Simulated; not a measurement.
# MoPt3: one candidate structure, part 3 of 3

Aim: relax MoPt3 from this start, structure listed in a database for this formula (R-3m, No. 166), and see where it ends.

DFT r2SCAN, scalar-relativistic, plane waves, PAW. The steps go on from the part before.

**4. Full relaxation**

The input, input.yaml:

```yaml
crystal:
  lattice:
    - [1.3838848624, 0.7989862978, 9.180137633]
    - [-1.3838848624, 0.7989862978, 9.180137633]
    - [0.0, -1.5979725956, 9.180137633]
  atoms:
    - { symbol: Mo, position: [0.0, 0.0, 0.0] }
    - { symbol: Pt, position: [0.7467500949, 0.7467500949, 0.7467500949] }
    - { symbol: Pt, position: [0.5, 0.5, 0.5] }
    - { symbol: Pt, position: [0.2532499051, 0.2532499051, 0.2532499051] }
basis:
  ecutwfc: 500
kpoints:
  mp_grid: { grid: [18, 18, 18] }
hamiltonian:
  xc: r2scan
scf:
  occupations: { method: gaussian, width: 0.1 }
output:
  forces: true
  stress: true
  eigenvalues: true
  write_density: true
  write_potential: true
  elf: true
  volumetric_format: npy
relax:
  adjacent_minimum: "off"
  f_tol: 0.01
  max_steps: 80
  cell: { stress_tol: 0.05 }
```

Started as:

```sh
> dft run input.yaml --threads 4 --pin off --max-ram 10240MiB --backend cpu --events-out ev --progress --plain --runs-dir out
```

The program printed:

```text
Warning: RAYON_NUM_THREADS=4 ignored (pool sized by the plan → 4); use --threads N
basis.fft_grid_basis auto: the FFT boxes are laid along the combinations [[1, -1, 0], [0, 1, 0], [0, -1, 1]] of the cell's own vectors, 2.768, 9.318 and 2.768 Å long. The dense box has 24×72×24 points. Along the cell's own vectors, as sized, it would have 72×72×72, 9.00 times as many. Of the 12 symmetry operations that the crystal satisfies within crystal.symmetry.tolerance (time reversal apart; of a slab, those that keep its plane) the dense box along the cell's own vectors carries 12, and the one as laid loses 8 of those. basis.fft_grid_basis: typed keeps the cell's own vectors: state it where this run's energies or levels are differenced outside the engine with another run's, or held beside a run that keeps those vectors. Those combinations have planes normal to reciprocal vector 3, as the cell's own vectors have. Each planar average written beside output.write_density, output.write_potential has a row for each plane of the box: 24. The volumetric files lie along those combinations, not along the cell's own vectors: a cube or XSF file states them, and fields.json those of NumPy files.
Engine: dft, x86_64-unknown-linux-gnu
Pseudopotentials: kind: paw
Pseudopotential: Mo, paw, valence charge 14, recommended cutoff 500 eV (meta_gga), Mo.paw
Pseudopotential: Pt, paw, valence charge 18, recommended cutoff 500 eV (meta_gga), Pt.paw
Functional definition: r2SCAN
  parameter k0 = 0.174
  parameter k1 = 0.065
  parameter a1 = 4.9479
  exchange = r2scan_x(k0 = k0, k1 = k1, a1 = a1)
  correlation = r2scan_c
Crystal: 4 atoms, lattice volume = 60.903 Å³
Basis set: ecut = 500 eV, 1515 PW (Γ), FFT grids on a1−a2, a2, −a2+a3, exchange–correlation on 96×288×96 points (64 copies of the dense FFT grid, shifted against one another)
Bands: 41, of which v1, the nominal top of the filled ones, is band 34 counted from 1 (33 counted from 0)
Symmetry: 12 space group operations
Space group: R-3m (ITA 166), of the structure as read, at distance tolerance 3.9e-5 Å
k-points: 580 of 5832
Non-local potential: Mo, projectors of the file, l = 0: 3, l = 1: 2, l = 2: 2, l = 3: 1
Non-local potential: Pt, projectors of the file, l = 0: 3, l = 1: 2, l = 2: 2, l = 3: 1
PAW form: soft (Blöchl's): semilocal exchange-correlation on the pseudo side does not see the compensation charge
PAW frozen core: Mo, regenerated for the run's functional (the file was generated under x = pbe(κ = 0.804, μ = 0.2195149727645171), c = pbe(β = 0.06672455060314922))
PAW frozen core: Pt, regenerated for the run's functional (the file was generated under x = pbe(κ = 0.804, μ = 0.2195149727645171), c = pbe(β = 0.06672455060314922))
PAW one-centre angular grid: Mo, 590 points (default); XC on 160 Gauss nodes
PAW one-centre angular grid: Pt, 590 points (default); XC on 160 Gauss nodes
Initial density: superposition of atomic densities (neutral atoms: chi_scale 0, normalization atom), corrected by the library's trained network
Initial wavefunctions: pseudopotential atomic-orbital guess
Functional: x = r2scan, c = r2scan; τ floored in thin density (d = 2e-4 eV/Å³)
SCF iter   1: F=—  HF=-42578.752708 eV  |F-HF|=—  |Δ(HF+E_count)|=         —  Δρ=3.01e-2  dr2=2.46e0  dr2_τ=1.11e-1  ethr=1.77e-3  ⟨swp⟩=6.1  Hψ=86711  notcnv=0  defer=13
preconditioner: auto → Kerker (q_TF=auto, 2.779 Å⁻¹)  [metal: Δε(μ)=0.001 eV  Ē_g=7.313 eV  σ=0.100 eV  W_gap=0.01  n_scr=26 (ndim 8)  ℏωp=28.5 eV  f_vac=0.000  D(μ)=2.75/eV (n_scr^D=26)]
SCF iter   2: F=—  HF=-42578.679611 eV  |F-HF|=—  |Δ(HF+E_count)|=   7.31e-2  Δρ=1.45e-2  dr2=4.88e-1  dr2_τ=1.00e-1  ethr=1.77e-3  ⟨swp⟩=2.0  Hψ=31228  notcnv=0  defer=871
SCF iter   3: F=—  HF=-42578.675620 eV  |F-HF|=—  |Δ(HF+E_count)|=   3.99e-3  Δρ=5.26e-3  dr2=1.35e-2  dr2_τ=8.70e-4  ethr=7.18e-4  ⟨swp⟩=1.1  Hψ=22990  notcnv=0  defer=871
SCF iter   4: F=—  HF=-42578.676913 eV  |F-HF|=—  |Δ(HF+E_count)|=   1.29e-3  Δρ=2.42e-3  dr2=5.09e-3  dr2_τ=9.50e-4  ethr=1.99e-5  ⟨swp⟩=2.2  Hψ=29892  notcnv=0  defer=871
SCF iter   5: F=—  HF=-42578.677009 eV  |F-HF|=—  |Δ(HF+E_count)|=   9.58e-5  Δρ=6.16e-4  dr2=3.13e-4  dr2_τ=2.36e-5  ethr=7.49e-6  ⟨swp⟩=1.0  Hψ=22910  notcnv=0  defer=871
SCF iter   6: F=—  HF=-42578.677062 eV  |F-HF|=—  |Δ(HF+E_count)|=   5.38e-5  Δρ=3.11e-4  dr2=3.41e-4  dr2_τ=1.04e-5  ethr=4.61e-7  ⟨swp⟩=2.3  Hψ=32865  notcnv=0  defer=871
SCF iter   7: F=—  HF=-42578.677067 eV  |F-HF|=—  |Δ(HF+E_count)|=   5.14e-6  Δρ=9.79e-5  dr2=2.57e-5  dr2_τ=6.85e-7  ethr=4.61e-7  ⟨swp⟩=1.0  Hψ=22957  notcnv=0  defer=871
SCF iter   8: F=—  HF=-42578.677077 eV  |F-HF|=—  |Δ(HF+E_count)|=   9.16e-6  Δρ=3.28e-5  dr2=2.52e-6  dr2_τ=9.54e-8  ethr=3.78e-8  ⟨swp⟩=1.0  Hψ=23317  notcnv=0  defer=871
SCF iter   9: F=-42578.677077 eV  HF=-42578.677077 eV  |F-HF|=2.50e-8  |Δ(HF+E_count)|=   4.73e-8  Δρ=5.53e-6  dr2=4.31e-8  dr2_τ=4.36e-9  ethr=1.47e-10  ⟨swp⟩=11.4  Hψ=157542  notcnv=0
SCF 1 converged in 9 iterations: F = -42578.677077 eV  dr2 = 4.31e-8
relax step   1: F+E_penalty+E_count = -42578.67707655 eV  Δ(F+E_penalty+E_count) = +0.000e0 eV  max|allowed force component| = 5.407e-2 eV/Å  Δτ_max = 0.0000 Å  P = +1.099 GPa  Ω = 60.903 Å³  (9 SCF iters, dr2 threshold 1.00e-7 eV, accepted)
Crystal: 4 atoms, lattice volume = 61.585 Å³
Basis set: ecut = 500 eV, 1557 PW (Γ), FFT grids on a1−a2, a2, −a2+a3, exchange–correlation on 96×288×96 points (64 copies of the dense FFT grid, shifted against one another)
Initial density: handed on by an earlier stage of this run
Initial wavefunctions: those handed on with the density
iter 1 solved again at ethr=1.33e-4 eV; its pass at ethr=3.10e-3 eV (dr2=9.02e-2 eV) is discarded
SCF iter   1: F=—  HF=-42578.656435 eV  |F-HF|=—  |Δ(HF+E_count)|=         —  Δρ=4.80e-3  dr2=9.11e-2  dr2_τ=3.00e-2  ethr=1.33e-4  ⟨swp⟩=1.0  Hψ=100576  notcnv=0
preconditioner: auto → Kerker (q_TF=auto, 2.774 Å⁻¹)  [metal: Δε(μ)=0.001 eV  Ē_g=7.104 eV  σ=0.100 eV  W_gap=0.00  n_scr=26 (ndim 8)  ℏωp=28.4 eV  f_vac=0.000  D(μ)=3.55/eV (n_scr^D=44)]
SCF iter   2: F=—  HF=-42578.674916 eV  |F-HF|=—  |Δ(HF+E_count)|=   1.85e-2  Δρ=3.04e-3  dr2=1.83e-2  dr2_τ=3.67e-3  ethr=1.33e-4  ⟨swp⟩=1.0  Hψ=23780  notcnv=0
SCF iter   3: F=—  HF=-42578.674554 eV  |F-HF|=—  |Δ(HF+E_count)|=   3.62e-4  Δρ=6.96e-4  dr2=9.14e-4  dr2_τ=2.86e-5  ethr=2.70e-5  ⟨swp⟩=1.0  Hψ=23780  notcnv=0
SCF iter   4: F=—  HF=-42578.674529 eV  |F-HF|=—  |Δ(HF+E_count)|=   2.52e-5  Δρ=4.19e-4  dr2=2.90e-4  dr2_τ=4.51e-5  ethr=1.34e-6  ⟨swp⟩=1.0  Hψ=23783  notcnv=0
SCF iter   5: F=—  HF=-42578.674512 eV  |F-HF|=—  |Δ(HF+E_count)|=   1.67e-5  Δρ=1.83e-4  dr2=6.55e-5  dr2_τ=2.31e-6  ethr=4.26e-7  ⟨swp⟩=1.1  Hψ=23846  notcnv=0
SCF iter   6: F=—  HF=-42578.674509 eV  |F-HF|=—  |Δ(HF+E_count)|=   3.16e-6  Δρ=5.97e-5  dr2=1.68e-5  dr2_τ=8.61e-7  ethr=9.63e-8  ⟨swp⟩=1.0  Hψ=23783  notcnv=0
SCF iter   7: F=—  HF=-42578.674509 eV  |F-HF|=—  |Δ(HF+E_count)|=   1.05e-7  Δρ=2.42e-5  dr2=7.03e-7  dr2_τ=4.34e-8  ethr=2.47e-8  ⟨swp⟩=1.4  Hψ=27511  notcnv=0
SCF iter   8: F=-42578.674509 eV  HF=-42578.674509 eV  |F-HF|=3.76e-8  |Δ(HF+E_count)|=   1.44e-7  Δρ=9.55e-6  dr2=8.35e-8  dr2_τ=5.71e-9  ethr=5.88e-10  ⟨swp⟩=8.5  Hψ=144643  notcnv=0
SCF 2 converged in 8 iterations: F = -42578.674509 eV  dr2 = 8.35e-8
relax step   2: F+E_penalty+E_count = -42578.67450922 eV  Δ(F+E_penalty+E_count) = +2.567e-3 eV  max|allowed force component| = 6.864e-2 eV/Å  Δτ_max = 0.0058 Å  P = -2.106 GPa  Ω = 61.585 Å³  energy of the carried Pulay correction = -3.286e-4 eV  (8 SCF iters, dr2 threshold 4.00e-7 eV, rejected (line search))
Crystal: 4 atoms, lattice volume = 61.134 Å³
Basis set: ecut = 500 eV, 1539 PW (Γ), FFT grids on a1−a2, a2, −a2+a3, exchange–correlation on 96×288×96 points (64 copies of the dense FFT grid, shifted against one another)
iter 1 solved again at ethr=5.67e-5 eV; its pass at ethr=3.10e-3 eV (dr2=3.85e-2 eV) is discarded
SCF iter   1: F=—  HF=-42578.671395 eV  |F-HF|=—  |Δ(HF+E_count)|=         —  Δρ=3.11e-3  dr2=3.85e-2  dr2_τ=1.03e-2  ethr=5.67e-5  ⟨swp⟩=1.0  Hψ=80749  notcnv=0
preconditioner: auto → Kerker (q_TF=auto, 2.777 Å⁻¹)  [metal: Δε(μ)=0.003 eV  Ē_g=7.158 eV  σ=0.100 eV  W_gap=0.02  n_scr=26 (ndim 8)  ℏωp=28.5 eV  f_vac=0.000  D(μ)=3.72/eV (n_scr^D=44)]
SCF iter   2: F=—  HF=-42578.678169 eV  |F-HF|=—  |Δ(HF+E_count)|=   6.77e-3  Δρ=2.03e-3  dr2=8.10e-3  dr2_τ=1.59e-3  ethr=5.66e-5  ⟨swp⟩=1.0  Hψ=23780  notcnv=0
SCF iter   3: F=—  HF=-42578.677980 eV  |F-HF|=—  |Δ(HF+E_count)|=   1.89e-4  Δρ=4.10e-4  dr2=3.55e-4  dr2_τ=1.02e-5  ethr=1.19e-5  ⟨swp⟩=1.0  Hψ=23780  notcnv=0
SCF iter   4: F=—  HF=-42578.677963 eV  |F-HF|=—  |Δ(HF+E_count)|=   1.69e-5  Δρ=2.43e-4  dr2=1.27e-4  dr2_τ=1.44e-5  ethr=5.22e-7  ⟨swp⟩=1.1  Hψ=23835  notcnv=0
SCF iter   5: F=—  HF=-42578.677951 eV  |F-HF|=—  |Δ(HF+E_count)|=   1.21e-5  Δρ=1.08e-4  dr2=3.53e-5  dr2_τ=9.54e-7  ethr=1.86e-7  ⟨swp⟩=1.1  Hψ=23849  notcnv=0
SCF iter   6: F=—  HF=-42578.677956 eV  |F-HF|=—  |Δ(HF+E_count)|=   5.04e-6  Δρ=3.32e-5  dr2=2.00e-6  dr2_τ=2.43e-7  ethr=5.19e-8  ⟨swp⟩=1.0  Hψ=23782  notcnv=0
SCF iter   7: F=—  HF=-42578.677958 eV  |F-HF|=—  |Δ(HF+E_count)|=   2.16e-6  Δρ=1.64e-5  dr2=1.75e-7  dr2_τ=8.40e-9  ethr=2.95e-9  ⟨swp⟩=2.0  Hψ=32345  notcnv=0
SCF iter   8: F=—  HF=-42578.677958 eV  |F-HF|=—  |Δ(HF+E_count)|=   6.16e-8  Δρ=5.67e-6  dr2=2.75e-8  dr2_τ=2.05e-9  ethr=2.57e-10  ⟨swp⟩=2.0  Hψ=34149  notcnv=0
SCF iter   9: F=—  HF=-42578.677958 eV  |F-HF|=—  |Δ(HF+E_count)|=   4.18e-9  Δρ=2.23e-6  dr2=5.42e-9  dr2_τ=4.16e-10  ethr=4.05e-11  ⟨swp⟩=2.0  Hψ=36661  notcnv=0
SCF iter  10: F=—  HF=-42578.677958 eV  |F-HF|=—  |Δ(HF+E_count)|=  1.60e-10  Δρ=5.22e-7  dr2=2.94e-10  dr2_τ=4.98e-12  ethr=7.96e-12  ⟨swp⟩=1.4  Hψ=24915  notcnv=0
SCF iter  11: F=-42578.677958 eV  HF=-42578.677958 eV  |F-HF|=2.18e-11  |Δ(HF+E_count)|=  7.28e-12  Δρ=9.17e-8  dr2=7.85e-12  dr2_τ=3.05e-13  ethr=1.00e-12  ⟨swp⟩=6.0  Hψ=102115  notcnv=0
SCF 3 converged in 11 iterations: F = -42578.677958 eV  dr2 = 7.85e-12
relax step   3: F+E_penalty+E_count = -42578.67795813 eV  Δ(F+E_penalty+E_count) = -8.816e-4 eV  max|allowed force component| = 1.676e-3 eV/Å  Δτ_max = 0.0029 Å  P = -0.035 GPa  Ω = 61.134 Å³  energy of the carried Pulay correction = -1.116e-4 eV  (11 SCF iters, accepted)
[... 10 lines left out ...]
relax step   4: F+E_penalty+E_count = -42578.67796497 eV  Δ(F+E_penalty+E_count) = -6.838e-6 eV  max|allowed force component| = 5.853e-4 eV/Å  Δτ_max = 0.0002 Å  P = -0.008 GPa  Ω = 61.127 Å³  energy of the carried Pulay correction = -1.081e-4 eV  (6 SCF iters, dr2 threshold 1.60e-8 eV, accepted)
Initial wavefunctions: pseudopotential atomic-orbital guess (no wavefunctions were taken with the density)
iter 1 solved again at ethr=1.47e-7 eV; its pass at ethr=3.10e-3 eV (dr2=1.00e-4 eV) is discarded
SCF iter   1: F=—  HF=-42578.678039 eV  |F-HF|=—  |Δ(HF+E_count)|=         —  Δρ=9.76e-5  dr2=1.16e-7  dr2_τ=9.61e-8  ethr=1.47e-7  ⟨swp⟩=3.5  Hψ=140758  notcnv=0
preconditioner: auto → Kerker (q_TF=auto, 2.777 Å⁻¹)  [metal: Δε(μ)=0.001 eV  Ē_g=7.163 eV  σ=0.100 eV  W_gap=0.01  n_scr=26 (ndim 8)  ℏωp=28.5 eV  f_vac=0.000  D(μ)=3.67/eV (n_scr^D=44)]
SCF iter   2: F=—  HF=-42578.678060 eV  |F-HF|=—  |Δ(HF+E_count)|=   2.08e-5  Δρ=4.96e-5  dr2=4.38e-8  dr2_τ=4.84e-7  ethr=1.71e-10  ⟨swp⟩=2.5  Hψ=43919  notcnv=0
SCF iter   3: F=—  HF=-42578.678068 eV  |F-HF|=—  |Δ(HF+E_count)|=   8.01e-6  Δρ=1.30e-5  dr2=3.43e-8  dr2_τ=3.35e-8  ethr=6.45e-11  ⟨swp⟩=2.0  Hψ=34280  notcnv=0
SCF iter   4: F=—  HF=-42578.678069 eV  |F-HF|=—  |Δ(HF+E_count)|=   5.62e-7  Δρ=1.22e-6  dr2=3.36e-9  dr2_τ=2.71e-10  ethr=5.04e-11  ⟨swp⟩=1.5  Hψ=24383  notcnv=0
SCF iter   5: F=—  HF=-42578.678069 eV  |F-HF|=—  |Δ(HF+E_count)|=   1.61e-9  Δρ=5.54e-7  dr2=1.03e-9  dr2_τ=4.01e-11  ethr=4.94e-12  ⟨swp⟩=1.0  Hψ=23780  notcnv=0
SCF iter   6: F=—  HF=-42578.678069 eV  |F-HF|=—  |Δ(HF+E_count)|=  1.24e-10  Δρ=2.67e-7  dr2=2.16e-10  dr2_τ=1.55e-11  ethr=1.51e-12  ⟨swp⟩=1.0  Hψ=23780  notcnv=0
SCF iter   7: F=-42578.678069 eV  HF=-42578.678069 eV  |F-HF|=2.18e-11  |Δ(HF+E_count)|=    0.00e0  Δρ=9.26e-8  dr2=1.37e-11  dr2_τ=5.13e-13  ethr=1.00e-12  ⟨swp⟩=4.8  Hψ=100273  notcnv=0
SCF 5 converged in 7 iterations: F = -42578.678069 eV  dr2 = 1.37e-11
relax step   5: F+E_penalty+E_count = -42578.67806855 eV  Δ(F+E_penalty+E_count) = -1.036e-4 eV  max|allowed force component| = 5.865e-4 eV/Å  Δτ_max = 0.0000 Å  P = -0.007 GPa  Ω = 61.127 Å³  stress off target by 1.79e-2 GPa  SCF on the basis re-selected at this cell (its energy is not comparable with the rows above)  (7 SCF iters)
basis re-selected at this cell: Δ(F+E_penalty+E_count) = -1.036e-4 eV, ΔP = +0.001 GPa vs the last step (what re-selecting the basis moved, of the pressure what is left beyond the Pulay correction that the steps carried, after the strain that the cell walked since its last selection, with what the two solves' SCF thresholds leave and, on support functions, any second-order correction that the steps lacked; it is no measure of the basis error at this ecutwfc). This SCF's stress stands 1.79e-2 GPa from its target on what of the cell is left free (relax.cell.stress_tol is 5.00e-2 GPa) and its largest allowed force component is 5.86e-4 eV/Å (relax.f_tol is 1.00e-2 eV/Å): within both
SCF converged after 7 iterations
Free energy (F): -42578.678069 eV
Harris-Foulkes:  -42578.678069 eV  (|F-HF|=2.18e-11)
Internal energy: -42578.659717 eV  (E = F + TS)
E sigma→0 (E₀):  -42578.668893 eV
Entropy (-TS):   -0.018352 eV (-4.588 meV/atom)
Fermi energy:    22.602362 eV
--- Per-component energies (eV) ---
  E_band       = -526.549375
  E_kinetic    = 2355.316971
  E_local      = -5345.527624  (includes V_loc(G=0)·N_el)
  E_nonlocal   = 747.010487
  E_hartree    = 1971.878189
  E_xc         = -930.323351
  E_vxc        = -1271.251401  (∫ρ·V_xc dr)
  E_paw        = -31656.687807  (= ΣΔE_a)
  E_vpaw       = -1037.813339  (= ΣTr[D̂ρ^β])
  E_aug_tail   = 0.000447  (compensation charges beyond the density's cutoff)
  E_vtau       = 81.958717  (kinetic-family band-sum trace: ∫τ·v_τ [+ j·A + Jᵃ·Aᵃ] dr)
  E_ewald      = -9719.411342
  E_core_change = -0.915687  (= ΣΔE_core)
  E_smearing   = -0.018352  (= −TS)
  E_closure    = 0.000000  (closes the sum)
  Σ components = -42578.678069   (vs F -42578.678069, Δ=0.00e0)
--- Forces (eV/Å), atoms counted from 1 ---
  atom   1  Mo     0.00000000    -0.00000000     0.00000000
  atom   2  Pt    -0.00000000    -0.00000000     0.00058647
  atom   3  Pt     0.00000000     0.00000000     0.00000000
  atom   4  Pt     0.00000000     0.00000000    -0.00058647
  max |Σ_I F_I| component: 2.31e-18 eV/Å
--- Stress (GPa, compression-positive) ---
       -0.000868       0.000000      -0.000000
        0.000000      -0.000868       0.000000
       -0.000000       0.000000      -0.017882
  P = ⅓ Tr σ = -0.0065 GPa (-0.065 kbar)
--- Band table (eV; the first three rows and the last of 580) ---
  k-point 0: bands = ["-78.2842", "-78.2841", "-77.7207", "-40.6959", "-32.0281", "-32.0002", "-31.6625", "-31.6625", "-31.6620", "-31.6620", "-31.2394", "-31.1979", "-31.1979", "-14.1473", "-13.2798", "-13.2798", "12.5447", "14.1006", "14.7959", "16.0669", "18.1163", "18.4705", "18.5609", "18.5609", "18.7886", "18.7886", "19.0289", "19.0289", "20.0181", "20.1498", "20.1498", "20.6950", "20.6950", "21.5547", "21.5547", "22.3991", "22.3991", "22.4809", "24.9842", "24.9842", "29.3950"]
  k-point 1: bands = ["-78.2835", "-78.2833", "-77.7200", "-40.6897", "-32.0259", "-31.9990", "-31.6745", "-31.6742", "-31.6655", "-31.6649", "-31.2381", "-31.2097", "-31.2008", "-14.1414", "-13.3203", "-13.2889", "12.6637", "14.2122", "14.9069", "16.1674", "18.0479", "18.3983", "18.4905", "18.6429", "18.7507", "18.8736", "18.9624", "19.0957", "19.8901", "20.0546", "20.1718", "20.6364", "20.8768", "21.4116", "21.5798", "22.0270", "22.4641", "22.8432", "24.9728", "25.2824", "29.3873"]
  k-point 2: bands = ["-78.2813", "-78.2812", "-77.7178", "-40.6720", "-32.0197", "-31.9955", "-31.7097", "-31.7086", "-31.6740", "-31.6734", "-31.2437", "-31.2345", "-31.2092", "-14.1246", "-13.4360", "-13.3150", "13.0102", "14.5307", "15.2221", "16.4410", "17.8523", "18.1659", "18.3006", "18.6937", "18.7775", "18.8793", "19.1238", "19.2805", "19.7529", "19.8200", "20.2217", "20.5030", "20.8321", "21.2987", "21.6390", "21.8187", "22.6715", "23.2011", "24.9394", "26.0293", "29.3684"]
  k-point 579: bands = ["-78.2842", "-78.2841", "-77.7207", "-40.6959", "-32.0207", "-32.0078", "-31.6625", "-31.6625", "-31.6620", "-31.6620", "-31.2392", "-31.1979", "-31.1979", "-14.1473", "-13.2798", "-13.2798", "12.9488", "13.3446", "14.9899", "16.0128", "18.1575", "18.6611", "18.6611", "18.6749", "18.6749", "19.0845", "19.0845", "19.2716", "20.0308", "20.0308", "20.4262", "20.6332", "20.6332", "20.9818", "21.8465", "21.8465", "22.2842", "22.2842", "24.9330", "24.9330", "31.0050"]
--- Relaxed structure (4 steps of the walk, 3 accepted, 1 SCFs on fresh bases) ---
  F+E_penalty+E_count = -42578.67806855 eV   max|allowed force component| = 5.865e-4 eV/Å   (the final SCF, on the basis selected at the relaxed cell)
  cell:  # Å, volume = 61.1268 Å³
    - [1.3862874659584248, 0.8003734416452996, 9.181940493871739]
    - [-1.3862874659584248, 0.8003734416452996, 9.181940493871739]
    - [-4.0611271235549435e-33, -1.600746883290599, 9.181940493871739]
  atoms:
    - { symbol: Mo, position: [9.351892087115066e-36, 2.9103652305302417e-35, -3.758140628878308e-35] }
    - { symbol: Pt, position: [0.7468618399101057, 0.7468618399101057, 0.7468618399101057] }
    - { symbol: Pt, position: [0.49999999999999994, 0.49999999999999994, 0.49999999999999994] }
    - { symbol: Pt, position: [0.25313816008989454, 0.25313816008989454, 0.25313816008989454] }
```

Wall time 4.2 min (4 threads of Intel Xeon Platinum 8259CL at 2.50GHz (Skylake/Cascade Lake), shared host); peak memory 1.7 GiB.

Relaxation path:

```
step  energy from step 1 (eV/cell)  largest force component (eV/Å)  pressure (GPa)  volume (Å³)
   1                        0.0000                          0.0541            1.10        60.90
   2                        0.0026                          0.0686           -2.11        61.59
   3                       -0.0009                          0.0017           -0.04        61.13
   4                       -0.0009                          0.0006           -0.01        61.13
   5                       -0.0010                          0.0006           -0.01        61.13
```

Step 1 is the start. Step 5 repeats the geometry before it on a plane-wave basis chosen anew for that cell, so its energy need not be comparable with the rows above. Step 2 was tried and not accepted.

Lengths and angles in the start's conventional setting:

|  | before | after | change |
| --- | --- | --- | --- |
| a (Å) | 2.768 | 2.773 | +0.2 % |
| b (Å) | 2.768 | 2.773 | +0.2 % |
| c (Å) | 27.540 | 27.546 | 0.0 % |
| volume (Å³/atom) | 15.23 | 15.28 | +0.4 % |
| shortest distance (Å) | 2.724 | 2.728 | +0.2 % |
| space group (0.01 Å) | R-3m | R-3m | same |

Forces and stress were held to the start's 12 operations: a distortion of lower symmetry was not tested.

Axes a, b and c in the maps are those of this run's conventional cell (a, b, c = 2.773, 2.773, 27.546 Å).

Density in a lattice plane of the grid's cell (edges 2.77 and 27.55 Å, at 0.000 of the third edge), which holds Mo and Pt.

Ten even steps from ' ' (0.19 e/Å³) to '@' (11.72 e/Å³):
```
            
            
            
            
@@**      **
            
            
      ..    
            
@@**      **
            
      ..    
            
            
@@**      **
            
            
            
            
++==      ==
```
Columns run along the first of these edges and rows up along the second, over one cell in 6 and 20 even steps from the bottom left corner. Atoms in the plane (fractional): Mo at (0.00, 0.00), Pt at (0.00, 0.75), Pt at (0.00, 0.50), Pt at (0.00, 0.25).

ELF in the same plane.

Ten even steps from '0' (0.13) to '9' (0.71):
```
123332
112321
112321
111211
994249
441014
421212
113431
111111
994249
111111
113431
421212
441014
994249
111211
112321
112321
123332
194349
```
Columns run along the first of these edges and rows up along the second, over one cell in 6 and 20 even steps from the bottom left corner. Atoms in the plane (fractional): Mo at (0.00, 0.00), Pt at (0.00, 0.75), Pt at (0.00, 0.50), Pt at (0.00, 0.25).

Both are smooth fields of the valence electrons: close to the nuclei they are not physical.

**5. Results**

This closing draws on all 3 parts. Changes of volume or cell count from the first structure of part 1.

Formation energies count from the elements, computed with the same settings in runs not shown here.

| quantity | value |
| --- | --- |
| cell (conventional) | a = 2.773 Å, b = 2.773 Å, c = 27.546 Å, α = 90.00°, β = 90.00°, γ = 120.00° |
| space group | R-3m (No. 166) |
| volume | 15.28 Å³/atom |
| gap on the mesh | none (metal) |
| formation energy from the elements | -0.174 eV/atom |

In words: The space group stayed R-3m, and from the first guess the volume went from 15.67 to 15.28 Å³/atom. With -0.17 eV/atom it lies under the elements, which doesn't yet make it stable against other compounds of them. The runs treat Pt without spin-orbit coupling.
